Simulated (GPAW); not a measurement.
MnS:

```
Mn S
1.0
     0.00000    2.60450    2.60450
     2.60450    0.00000    2.60450
     2.60450    2.60450    0.00000
Mn S
1 1
Direct
  0.00000 0.00000 0.00000
  0.50000 0.50000 0.50000
```

| Property | Result |
| --- | --- |
| Program | GPAW 26.7.0 |
| Task | relaxation of cell and atoms |
| Functional | PBEsol |
| Potentials or basis | PAW data sets generated in the run's folder for this functional |
| Cutoff | 600 eV |
| Basis | pw |
| k mesh | 9 × 9 × 9 |
| Occupations | fermi-dirac, width 0.05 eV |
| Spin | collinear spin, ferromagnetic start |
| Starting moments | [4.0, 0.0] μB |

At the start: pressure -7.2 GPa; volume 17.67 Å³/atom.

Q: Where does the relaxation end?

A: Over 5 steps the energy falls by 66.7 meV/atom and the volume is 14.98 Å³/atom (-15.2 %); space group Fm-3m (No. 225, to 0.05 Å); moment 3.98 μB per cell.

Step by step:
```csv
step,energy change (eV),largest force (eV/Å),pressure (GPa),volume (Å³)
1,0.0000,0.0000,-7.20,35.33
2,-0.0248,0.0000,-6.48,34.74
3,-0.1295,0.0000,-1.57,30.50
4,-0.1315,0.0000,1.57,29.45
5,-0.1334,0.0000,-0.21,29.96
```

Final structure:
```yaml
crystal:
  lattice:
    - [0.00000, 2.46519, 2.46519]
    - [2.46519, 0.00000, 2.46519]
    - [2.46519, 2.46519, 0.00000]
  atoms:
    - { symbol: Mn, position: [0.00000, 0.00000, 0.00000] }
    - { symbol: S, position: [0.50000, 0.50000, 0.50000] }
```

Caveat: each step starts from the last one's moments, so a moment once lost doesn't come back; the real-space grid changes only in steps as the cell moves; the volume moved by over 15 % at a fixed basis, so the end points are rough; a cell with one magnetic atom can't hold antiferromagnetic order, which such compounds often take.

Run time: the PBEsol cell relaxation behind this (2 atoms in its input) took 2.1 min of wall time on one thread of Arm Neoverse V2. The host was shared, so the time is rough.
